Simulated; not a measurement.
# CO on Rh (Rhodium) (111), part 3 of 4

This session takes Rh (Rhodium) and sets out to prepare the clean (111) slab, then find where and how strongly CO adsorbs.

DFT PBE, scalar-relativistic, plane waves, PAW. The steps go on from the part before.

### Step 5. Start: CO, hollow (nearest Rh)

The COD entry's cell or inner coordinates are ideal or old and differ from later refinements, so a difference from it is no clean test against experiment.

input.yaml

```yaml
crystal:
  lattice:
    - [5.4164069176, 0.0, 0.0]
    - [-1.3541017294, 2.3453729939, 0.0]
    - [0.0, 0.0, 26.7837165937]
  atoms:
    - { symbol: Rh, position: [0.3333333333, 0.3333333333, 0.3173570019] }
    - { symbol: Rh, position: [0.8333333333, 0.3333333333, 0.3173570019] }
    - { symbol: Rh, position: [0.6666666667, 0.6666666667, 0.3999160769] }
    - { symbol: Rh, position: [0.1666666667, 0.6666666667, 0.3999160769] }
    - { symbol: Rh, position: [8.5e-09, 8.5e-09, 0.4807423836] }
    - { symbol: Rh, position: [0.5000000085, 8.5e-09, 0.4807423836] }
    - { symbol: Rh, position: [0.333333317, 0.333333317, 0.5620217212] }
    - { symbol: Rh, position: [0.833333317, 0.333333317, 0.5620217212] }
    - { symbol: C, position: [0.1666666503, 0.6666666503, 0.6217595098] }
    - { symbol: O, position: [0.1666666503, 0.6666666503, 0.6646960453] }
basis:
  ecutwfc: 420
kpoints:
  mp_grid: { grid: [6, 12, 1] }
hamiltonian:
  xc: pbe
scf:
  occupations: { method: gaussian, width: 0.1 }
output:
  forces: true
  eigenvalues: true
  write_density: true
  write_potential: true
  elf: true
  volumetric_format: npy
relax:
  adjacent_minimum: "off"
  f_tol: 0.03
  max_steps: 70
  constraints: [{ sites: [0, 1, 2, 3] }]
efield:
  axis: 3
  dipole_correction: true
```

Started as:

```
dft run input.yaml --threads 2 --pin off --max-ram 5120MiB --backend cpu --events-out ev --progress --plain --runs-dir out
```

Log:

```text
Warning: RAYON_NUM_THREADS=2 ignored (pool sized by the plan → 2); use --threads N
Engine: dft, aarch64-unknown-linux-gnu
Pseudopotentials: kind: paw
Pseudopotential: Rh, paw, valence charge 17, recommended cutoff 420 eV (normal), Rh.paw
Pseudopotential: C, paw, valence charge 4, recommended cutoff 420 eV (normal), C.paw
Pseudopotential: O, paw, valence charge 6, recommended cutoff 420 eV (normal), O.paw
Functional definition: PBE
  parameter kappa = 0.804
  parameter beta = 0.06672455060314922
  exchange = pbe_x(kappa = kappa, mu = beta*pi^2/3)
  correlation = pbe_c(beta = beta)
Crystal: 10 atoms, lattice volume = 340.247 Å³
Basis set: ecut = 420 eV, 6679 PW (Γ), exchange–correlation on 80×40×360 points (8 copies of the dense FFT grid, shifted against one another)
Bands: 88, of which v1, the nominal top of the filled ones, is band 73 counted from 1 (72 counted from 0)
Symmetry: 2 space group operations
Space group: Pm (ITA 6), of the structure as read, at distance tolerance 7.0e-5 Å
k-points: 25 of 72 (time reversal used)
Non-local potential: Rh, projectors of the file, l = 0: 3, l = 1: 2, l = 2: 2, l = 3: 1
Non-local potential: C, projectors of the file, l = 0: 2, l = 1: 2, l = 2: 1
Non-local potential: O, projectors of the file, l = 0: 2, l = 1: 2, l = 2: 1
PAW form: soft (Blöchl's): semilocal exchange-correlation on the pseudo side does not see the compensation charge
PAW one-centre angular grid: Rh, 590 points (default); XC on 64 Gauss nodes
PAW one-centre angular grid: C, 110 points (default); XC on 64 Gauss nodes
PAW one-centre angular grid: O, 110 points (default); XC on 64 Gauss nodes
Initial density: superposition of atomic densities (neutral atoms: chi_scale 0, normalization atom), corrected by the library's trained network
Initial wavefunctions: pseudopotential atomic-orbital guess
Functional: x = pbe(κ = 0.804, μ = 0.2195149727645171), c = pbe(β = 0.06672455060314922)
SCF iter   1: F=—  HF=-52038.009349 eV  |F-HF|=—  |Δ(HF+E_count)|=         —  Δρ=1.88e-2  dr2=1.50e1  ethr=1.77e-3  p=-0.074 e·Å  D=-3.91e-2 V/Å  ΔV_dip=1.05 eV  dr2_dipole=4.93e0  V_vac-E_F(+/−)=6.14/5.10 eV  ⟨swp⟩=7.7  Hψ=9557  notcnv=0  defer=23
efield: sawtooth ramp at fractional position 0.9410 (placed from the atoms, in the widest stretch of the axis that holds none; the zero of the levels goes with the place), width 0.1000; the density the first Hamiltonian is built on has a dipole p = -0.074 e·Å; the dipole correction subtracts the counter field D = -3.91e-2 V/Å, which shifts the + side's vacuum level by +1.05 eV against the − side's; the planar-averaged density in the ramp window peaks in size at 3.0e-5 e/Å³
preconditioner: auto → LDOS  [metal: Δε(μ)=0.019 eV  Ē_g=6.467 eV  σ=0.100 eV  W_gap=0.11  n_scr=64 (ndim 8)  ℏωp=18.2 eV  f_vac=0.579  D(μ)=12.52/eV (n_scr^D=78)  β→1.0]
SCF iter   2: F=—  HF=-52037.854632 eV  |F-HF|=—  |Δ(HF+E_count)|=   1.55e-1  Δρ=7.47e-3  dr2=3.34e-1  ethr=1.77e-3  p=-0.077 e·Å  D=-4.11e-2 V/Å  ΔV_dip=1.10 eV  dr2_dipole=2.77e-2  V_vac-E_F(+/−)=6.23/5.13 eV  ⟨swp⟩=2.0  Hψ=2676  notcnv=0  defer=105
SCF iter   3: F=—  HF=-52037.858342 eV  |F-HF|=—  |Δ(HF+E_count)|=   3.71e-3  Δρ=3.47e-3  dr2=1.03e-1  ethr=2.29e-4  p=-0.078 e·Å  D=-4.16e-2 V/Å  ΔV_dip=1.12 eV  dr2_dipole=2.18e-2  V_vac-E_F(+/−)=6.26/5.15 eV  ⟨swp⟩=2.1  Hψ=3096  notcnv=0  defer=136
SCF iter   4: F=—  HF=-52037.853751 eV  |F-HF|=—  |Δ(HF+E_count)|=   4.59e-3  Δρ=9.37e-4  dr2=1.96e-2  ethr=7.03e-5  p=-0.080 e·Å  D=-4.26e-2 V/Å  ΔV_dip=1.14 eV  dr2_dipole=5.66e-3  V_vac-E_F(+/−)=6.28/5.14 eV  ⟨swp⟩=1.8  Hψ=2357  notcnv=0  defer=136
SCF iter   5: F=—  HF=-52037.854093 eV  |F-HF|=—  |Δ(HF+E_count)|=   3.42e-4  Δρ=3.46e-4  dr2=1.52e-3  ethr=1.34e-5  p=-0.081 e·Å  D=-4.29e-2 V/Å  ΔV_dip=1.15 eV  dr2_dipole=1.05e-4  V_vac-E_F(+/−)=6.29/5.14 eV  ⟨swp⟩=1.7  Hψ=2319  notcnv=0  defer=136
SCF iter   6: F=—  HF=-52037.854046 eV  |F-HF|=—  |Δ(HF+E_count)|=   4.68e-5  Δρ=1.17e-4  dr2=1.13e-4  ethr=1.04e-6  p=-0.081 e·Å  D=-4.31e-2 V/Å  ΔV_dip=1.16 eV  dr2_dipole=1.92e-6  V_vac-E_F(+/−)=6.30/5.14 eV  ⟨swp⟩=2.0  Hψ=3013  notcnv=0  defer=115
SCF iter   7: F=-52037.854073 eV  HF=-52037.854071 eV  |F-HF|=2.24e-6  |Δ(HF+E_count)|=   2.43e-5  Δρ=3.97e-5  dr2=5.80e-6  ethr=1.54e-8  p=-0.081 e·Å  D=-4.32e-2 V/Å  ΔV_dip=1.16 eV  dr2_dipole=9.16e-9  V_vac-E_F(+/−)=6.30/5.14 eV  ⟨swp⟩=23.8  Hψ=23568  notcnv=0
SCF 1 converged in 7 iterations: F = -52037.854073 eV  dr2 = 5.80e-6
relax step   1: F+E_penalty+E_count = -52037.85407297 eV  Δ(F+E_penalty+E_count) = +0.000e0 eV  max|allowed force component| = 3.002e0 eV/Å  Δτ_max = 0.0000 Å  (7 SCF iters, dr2 threshold 2.25e-5 eV, accepted)
[... from here on, the SCF cycles and remarks between the steps are left out ...]
relax step   2: F+E_penalty+E_count = -52038.02770798 eV  Δ(F+E_penalty+E_count) = -1.736e-1 eV  max|allowed force component| = 1.361e0 eV/Å  Δτ_max = 0.1385 Å  (6 SCF iters, dr2 threshold 1.00e-4 eV, accepted)
relax step   3: F+E_penalty+E_count = -52038.06559119 eV  Δ(F+E_penalty+E_count) = -3.788e-2 eV  max|allowed force component| = 3.593e-1 eV/Å  Δτ_max = 0.1248 Å  (6 SCF iters, dr2 threshold 1.00e-4 eV, accepted)
relax step   4: F+E_penalty+E_count = -52038.06937368 eV  Δ(F+E_penalty+E_count) = -3.782e-3 eV  max|allowed force component| = 5.915e-1 eV/Å  Δτ_max = 0.1339 Å  (9 SCF iters, dr2 threshold 9.00e-6 eV, accepted)
relax step   5: F+E_penalty+E_count = -52038.07799569 eV  Δ(F+E_penalty+E_count) = -8.622e-3 eV  max|allowed force component| = 7.914e-1 eV/Å  Δτ_max = 0.1205 Å  (5 SCF iters, dr2 threshold 2.44e-5 eV, accepted)
relax step   6: F+E_penalty+E_count = -52038.10570788 eV  Δ(F+E_penalty+E_count) = -2.771e-2 eV  max|allowed force component| = 3.599e-1 eV/Å  Δτ_max = 0.1328 Å  (6 SCF iters, dr2 threshold 1.00e-4 eV, accepted)
relax step   7: F+E_penalty+E_count = -52038.11267439 eV  Δ(F+E_penalty+E_count) = -6.967e-3 eV  max|allowed force component| = 8.218e-1 eV/Å  Δτ_max = 0.0521 Å  (6 SCF iters, dr2 threshold 2.68e-5 eV, accepted)
relax step   8: F+E_penalty+E_count = -52038.14668565 eV  Δ(F+E_penalty+E_count) = -3.401e-2 eV  max|allowed force component| = 4.806e-1 eV/Å  Δτ_max = 0.2000 Å  (6 SCF iters, dr2 threshold 1.00e-4 eV, accepted)
relax step   9: F+E_penalty+E_count = -52038.16156642 eV  Δ(F+E_penalty+E_count) = -1.488e-2 eV  max|allowed force component| = 1.234e-1 eV/Å  Δτ_max = 0.2000 Å  (6 SCF iters, dr2 threshold 7.90e-5 eV, accepted)
relax step  10: F+E_penalty+E_count = -52038.16978833 eV  Δ(F+E_penalty+E_count) = -8.222e-3 eV  max|allowed force component| = 7.330e-2 eV/Å  Δτ_max = 0.2000 Å  (7 SCF iters, dr2 threshold 1.00e-6 eV, accepted)
relax step  11: F+E_penalty+E_count = -52038.16953834 eV  Δ(F+E_penalty+E_count) = +2.500e-4 eV  max|allowed force component| = 2.473e-1 eV/Å  Δτ_max = 0.1950 Å  (9 SCF iters, rejected (line search))
relax step  12: F+E_penalty+E_count = -52038.17291751 eV  Δ(F+E_penalty+E_count) = -3.129e-3 eV  max|allowed force component| = 3.090e-2 eV/Å  Δτ_max = 0.0975 Å  (10 SCF iters, accepted)
relax step  13: F+E_penalty+E_count = -52038.17448320 eV  Δ(F+E_penalty+E_count) = -1.566e-3 eV  max|allowed force component| = 4.785e-2 eV/Å  Δτ_max = 0.0951 Å  (8 SCF iters, accepted)
relax step  14: F+E_penalty+E_count = -52038.17505690 eV  Δ(F+E_penalty+E_count) = -5.737e-4 eV  max|allowed force component| = 1.431e-1 eV/Å  Δτ_max = 0.1140 Å  (8 SCF iters, accepted)
relax step  15: F+E_penalty+E_count = -52038.17493293 eV  Δ(F+E_penalty+E_count) = +1.240e-4 eV  max|allowed force component| = 5.980e-2 eV/Å  Δτ_max = 0.0229 Å  (4 SCF iters, dr2 threshold 2.05e-5 eV, rejected (line search))
relax step  16: F+E_penalty+E_count = -52038.17522800 eV  Δ(F+E_penalty+E_count) = -1.711e-4 eV  max|allowed force component| = 1.123e-3 eV/Å  Δτ_max = 0.0041 Å  (6 SCF iters, accepted)
WARN: The output density's exchange-correlation potential varies sharply where the density is thin. Do not read a vacuum level from v_tot or v_xc, or from such a field of the output density. On a cell that repeats whose density bears no net charge and no dipole along the vacuum's axis use v_es (v_loc + v_h of the components); under efield.dipole_correction with no amplitude use v_es + v_field, which holds any external_charges[].barrier, or the levels of the report's work_function block, which leave it out; under a non-zero efield.amplitude the vacuum is tilted and has no level; on a cell that repeats and bears such a dipole with no correction it is tilted too, and efield.dipole_correction with no amplitude gives each side of its ramp a level where efield: is served; in a cell that repeats whose density bears a net charge (total_charge, or a fill off its count) it is curved and has none; of a slab under crystal.periodic whose density bears no net charge use v_es, which has a level on each side, short of where the two are joined; of another it falls or rises all the way out and has none; of a slab beside external_charges read slab_vacuum_level instead, which it has where they leave it neutral. The grid or the basis barely resolves most such structure, and the values can differ between equally converged runs; as a rule a tighter scf.convergence.dr2_threshold does not remove it. Where the density itself ripples (under the LDA too) a higher basis.ecutwfc lessens it. The files hold the spikes' plane waves up to the density's cutoff. Files: v_tot_of_output_density and the like, and their columns of v_z.tsv (output.write_potential); v_xc_of_output_density and the like, and their columns of v_comp_z.tsv (output.write_potential_components). Measured: with its Gaussian average of σ = 0.25 Å subtracted twice, the exchange-correlation potential is over 0.1 eV at 368 of the grid points where the equally averaged density (valence and model cores) is under 1e-3 e/Å³, and 0.701 eV at the most among them, at an averaged density of 9.7e-4 e/Å³. The input density's (outcome.potential() and, of a run that writes arrays, v_tot and v_xc) is over 0.1 eV, so measured, at 432 points of its own thin density, 0.699 eV at the most. See output.write_potential in the manual, Limitations
SCF converged after 6 iterations
Free energy (F): -52038.175228 eV
Harris-Foulkes:  -52038.175228 eV  (|F-HF|=4.75e-8)
Internal energy: -52038.113729 eV  (E = F + TS)
E sigma→0 (E₀):  -52038.144479 eV
Entropy (-TS):   -0.061499 eV (-6.150 meV/atom)
Fermi energy:    3.843417 eV
Dipole field:    D = -0.059759 V/Å  (p = -0.112366 e·Å, saw-weighted, corrected)
Work function:   Φ+ = 6.7229 eV   Φ− = 5.1224 eV
Levels:          The Fermi level and band energies are counted from a zero that moves with the ramp; work functions are not
--- Per-component energies (eV) ---
  E_band       = -3227.076402
  E_kinetic    = 4838.834185
  E_local      = -289820.219356  (includes V_loc(G=0)·N_el)
  E_nonlocal   = 2917.506615
  E_hartree    = 141714.916176
  E_xc         = -1889.140108
  E_vxc        = -2371.282781  (∫ρ·V_xc dr)
  E_paw        = -28953.973238  (= ΣΔE_a)
  E_vpaw       = -2213.508738  (= ΣTr[D̂ρ^β])
  E_aug_tail   = 0.009301  (compensation charges beyond the density's cutoff)
  E_efield     = 0.003357  (sawtooth field / dipole correction)
  E_vefield    = -8.261720  (∫n·V_field dr)
  E_ewald      = 119153.949338
  E_smearing   = -0.061499  (= −TS)
  E_closure    = -0.000000  (closes the sum)
  Σ components = -52038.175228   (vs F -52038.175228, Δ=0.00e0)
--- Forces (eV/Å), atoms counted from 1 ---
  atom   1  Rh     0.05486287     0.03167509     0.30896577
  atom   2  Rh    -0.05438189    -0.03139740     0.32054972
  atom   3  Rh    -0.08170664    -0.04717335    -0.54427003
  atom   4  Rh     0.07979499     0.04606966    -0.08550509
  atom   5  Rh     0.00086335     0.00049846    -0.00046223
  atom   6  Rh    -0.00017293    -0.00009984     0.00049681
  atom   7  Rh     0.00112269     0.00064819    -0.00043545
  atom   8  Rh    -0.00084561    -0.00048821     0.00046104
  atom   9  C      0.00036479     0.00021061     0.00068795
  atom  10  O      0.00015842     0.00009146    -0.00050978
  max |Σ_I F_I| component: 6.00e-5 eV/Å
--- Band table (eV; the first three rows and the last of 25) ---
  k-point 0: bands = ["-75.0320", "-74.9490", "-74.9253", "-74.9072", "-74.8111", "-74.4941", "-74.4191", "-74.4162", "-43.1694", "-43.1061", "-43.0697", "-42.8929", "-42.8331", "-42.8080", "-42.7767", "-42.7454", "-42.7264", "-42.6433", "-42.6376", "-42.6119", "-42.6067", "-42.5959", "-42.4819", "-42.4612", "-42.2760", "-42.2452", "-42.2238", "-42.1773", "-42.1672", "-42.1539", "-42.1459", "-42.1455", "-18.8468", "-6.0804", "-3.4486", "-2.9881", "-2.3865", "-2.2119", "-1.9625", "-1.7626", "-1.7134", "-1.6030", "-1.4395", "-1.0486", "-0.7738", "-0.4195", "-0.2632", "0.4239", "0.6052", "0.8078", "0.8878", "0.8896", "0.9658", "0.9927", "1.0289", "1.1525", "1.3290", "1.3419", "1.5056", "1.5076", "1.8622", "2.0514", "2.3371", "2.4575", "2.6424", "2.8334", "2.8775", "3.0258", "3.2558", "3.3838", "3.6467", "3.6584", "3.9377", "4.1024", "4.2243", "4.2632", "4.3974", "4.5332", "4.5360", "4.6764", "4.8759", "5.1329", "6.3668", "7.4468", "7.8116", "8.3853", "8.8901", "9.7927"]
[... 3 lines left out ...]
--- Relaxed structure (16 steps of the walk, 14 accepted, 0 SCFs on fresh bases) ---
  F+E_penalty+E_count = -52038.17522800 eV   max|allowed force component| = 1.123e-3 eV/Å
  atoms:
    - { symbol: Rh, position: [0.3333333332999999, 0.33333333329999987, 0.31735700189999994] }
    - { symbol: Rh, position: [0.8333333332999997, 0.3333333332999999, 0.31735700189999994] }
    - { symbol: Rh, position: [0.6666666666999999, 0.6666666666999997, 0.3999160768999999] }
    - { symbol: Rh, position: [0.16666666669999997, 0.6666666666999999, 0.3999160768999999] }
    - { symbol: Rh, position: [-0.001200398398491896, -0.0012003983984918958, 0.4808074673369038] }
    - { symbol: Rh, position: [0.5010673780501539, 0.0010673780501539165, 0.4815630607849867] }
    - { symbol: Rh, position: [0.32869263819661837, 0.32869263819661837, 0.5705033726613521] }
    - { symbol: Rh, position: [0.831227464093368, 0.3312274640933683, 0.5618464551636562] }
    - { symbol: C, position: [0.3366951766025402, 0.8366951766025402, 0.6264732067747176] }
    - { symbol: O, position: [0.3444347185970022, 0.8444347185970021, 0.6700806100873842] }
```

Wall time 12 min (2 threads of Arm Neoverse V2, shared host); peak memory 1.1 GiB.

Relaxation path:

```csv
step,E - E(step 1) (eV/cell),largest force component (eV/Å)
1,0.0000,3.0020
2,-0.1736,1.3608
3,-0.2115,0.3593
4,-0.2153,0.5915
5,-0.2239,0.7914
6,-0.2516,0.3599
7,-0.2586,0.8218
8,-0.2926,0.4806
9,-0.3075,0.1234
10,-0.3157,0.0733
11,-0.3155,0.2473
12,-0.3188,0.0309
13,-0.3204,0.0479
14,-0.3210,0.1431
15,-0.3209,0.0598
16,-0.3212,0.0011
```

Step 1 is the start. Steps 11, 15 were tried and not accepted.

This gives work function 6.72 eV (top face), 5.12 eV (bottom face); dipole along +c -0.112 e·Å per cell.

Density in a lattice plane of the grid's cell (edges 2.71 and 26.78 Å, at 0.329 of the third edge), which holds Rh and C and O.

Ten even steps from '0' (0.00 e/Å³) to '9' (7.54 e/Å³):
```
000000
000000
000000
000000
000000
000000
200025
112111
047300
000001
000000
100013
011100
059500
000000
000000
000000
000000
000000
000000
```
Columns run along the first of these edges and rows up along the second, over one cell in 6 and 20 even steps from the bottom left corner. Atoms in the plane (fractional): Rh at (0.33, 0.32), Rh at (0.33, 0.57), C at (0.84, 0.63), O at (0.84, 0.67).

ELF in the same plane.

Ten even steps from '0' (0.00) to '9' (0.86):
```
000000
000000
000000
000000
000000
940499
830489
645468
268523
223223
222222
422245
234322
378733
100011
000000
000000
000000
000000
000000
```
Columns run along the first of these edges and rows up along the second, over one cell in 6 and 20 even steps from the bottom left corner. Atoms in the plane (fractional): Rh at (0.33, 0.32), Rh at (0.33, 0.57), C at (0.84, 0.63), O at (0.84, 0.67).

Both are smooth fields of the valence electrons: close to the nuclei they are not physical.

Maxima of ELF outside the ion cores: 0.90 beside O, off the lines to its neighbours, 0.6 Å from O; 0.84 in the shell around C, 0.6 Å from C; 0.83 on the O–C line, 0.6 Å from O.

(Continued in part 4 of 4.)
